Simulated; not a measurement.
# The first electron to leave Ge¹²⁺

Ge¹²⁺ stands in [Ar] 3d2. From which sub-shell is an electron easiest to take? Each removal is a run of its own. The parent's configuration is the lowest that an earlier search found at this level.

Method: non-relativistic Kohn-Sham, PBE, spin-polarised, spherical densities, point nucleus; open shells are filled with parallel spins first. Code: a radial shooting solver on a logarithmic mesh, Libxc functionals.

1 further run of the same task is left out (set aside as unsound or not needed).

## (1) Starting point

* element: germanium (Z = 32)
* charge: +12
* electrons: 20
* configuration: [Ar] 3d2

The outer shells:

Ge¹²⁺
```
[Ar] core
3d [↑ ][↑ ][  ][  ][  ]
```

In the logs a row gives level, spin channel, occupation and eigenvalue; Etot, Ekin, Encl (electron-nucleus), Eh (Hartree) and Exc are energies, all in hartree; err is the last residual, it the number of iterations.

## (2) The parent, Ge¹²⁺

The parent was computed earlier with the same settings: E = -2013.586981 hartree. Its outer levels (eV):

```csv
level,occupation,energy (eV)
2p up,3,-1558.1
2p down,3,-1555.9
3s up,1,-479.06
3s down,1,-474.80
3p up,3,-429.78
3p down,3,-425.42
3d up,2,-347.59
3d down,0,-342.67
```

## (3) Remove 3d: [Ar] 3d1

Input:

```text
Z 32
configuration [Ar] 3d1
relativity non-relativistic
functional pbe,pbe
spin polarised
nucleus point
```

The program printed:

```text
1s      1   1.0000        -412.12809943
2s      1   1.0000         -64.49547345
2p      1   3.0000         -59.12475724
3s      1   1.0000         -19.02718051
3p      1   3.0000         -17.22208975
3d      1   1.0000         -14.25405327
1s      2   1.0000        -412.12794824
2s      2   1.0000         -64.43508739
2p      2   3.0000         -59.08059340
3s      2   1.0000         -18.94371753
3p      2   3.0000         -17.13639508
3d      2   0.0000         -14.15577068
Etot -2000.0772089471263
Ekin 1999.259171763576
Encl -4490.398820114917
Eh 556.407127163436
Exc -65.34468775922156
err 3.796676628457207e-09
it 13
```

E − E(parent) = 367.62 eV.

## (4) Remove 3p: [Ne] 3s2 3p5 3d2

Input:

```text
Z 32
configuration [Ne] 3s2 3p5 3d2
relativity non-relativistic
functional pbe,pbe
spin polarised
nucleus point
```

The program printed:

```text
1s      1   1.0000        -412.25290898
2s      1   1.0000         -64.43058325
2p      1   3.0000         -59.07828274
3s      1   1.0000         -19.06251368
3p      1   3.0000         -17.25910041
3d      1   2.0000         -14.27190105
1s      2   1.0000        -412.22012659
2s      2   1.0000         -64.29100625
2p      2   3.0000         -58.95762186
3s      2   1.0000         -18.79045719
3p      2   2.0000         -16.98354581
3d      2   0.0000         -13.98722012
Etot -1997.279323399418
Ekin 1996.472098353555
Encl -4485.6133107285295
Eh 557.3199849640307
Exc -65.45809598847458
err 3.2400329039080844e-09
it 13
```

E − E(parent) = 443.75 eV.

## (5) Remove 3s: [Ne] 3s1 3p6 3d2

Input:

```text
Z 32
configuration [Ne] 3s1 3p6 3d2
relativity non-relativistic
functional pbe,pbe
spin polarised
nucleus point
```

The program printed:

```text
1s      1   1.0000        -412.19165815
2s      1   1.0000         -64.40208030
2p      1   3.0000         -59.03585927
3s      1   1.0000         -19.05709980
3p      1   3.0000         -17.25094362
3d      1   2.0000         -14.26362565
1s      2   1.0000        -412.15641406
2s      2   1.0000         -64.25690968
2p      2   3.0000         -58.92125507
3s      2   0.0000         -18.77926293
3p      2   3.0000         -16.97418759
3d      2   0.0000         -13.98061156
Etot -1995.47333415146
Ekin 1994.6674257023315
Encl -4482.527359277277
Eh 557.8183255066049
Exc -65.43172608311889
err 3.4795696244442083e-09
it 13
```

E − E(parent) = 492.90 eV.

## (6) Remove 2p: [He] 2s2 2p5 3s2 3p6 3d2

Input:

```text
Z 32
configuration [He] 2s2 2p5 3s2 3p6 3d2
relativity non-relativistic
functional pbe,pbe
spin polarised
nucleus point
```

The program printed:

```text
1s      1   1.0000        -415.66850675
2s      1   1.0000         -66.35459917
2p      1   3.0000         -61.31796415
3s      1   1.0000         -19.39074051
3p      1   3.0000         -17.62555843
3d      1   2.0000         -14.68781419
1s      2   1.0000        -415.48824790
2s      2   1.0000         -65.92997387
2p      2   2.0000         -60.86985062
3s      2   1.0000         -19.19972205
3p      2   3.0000         -17.42252094
3d      2   0.0000         -14.44380527
Etot -1954.5668296495073
Ekin 1953.7592889938594
Encl -4376.204389733454
Eh 531.0866382120603
Exc -63.208367121972934
err 3.197851054889445e-09
it 13
```

E − E(parent) = 1606.0 eV.

## (7) Summary of results

| case | final configuration | Δ-SCF (eV) | −ε of the level emptied (eV) |
| --- | --- | --- | --- |
| remove 3d | [Ar] 3d1 | 367.62 | 347.59 |
| remove 3p | [Ne] 3s2 3p5 3d2 | 443.75 | 425.42 |
| remove 3s | [Ne] 3s1 3p6 3d2 | 492.90 | 474.80 |
| remove 2p | [He] 2s2 2p5 3s2 3p6 3d2 | 1606.0 | 1555.9 |

**Reading.** The 3d electron leaves first, at 367.62 eV; the next cheapest, 3p, costs 443.75 eV. 3d is also the highest occupied level of the parent. NIST lists 367 eV (theoretical), between the same two configurations. Open shells are spherical and high-spin; term and fine-structure splittings are not resolved.

Time and hardware: 5 timed runs behind this took 0.13 to 0.14 s of wall time each (median 0.14 s), on one thread (processor not recorded).
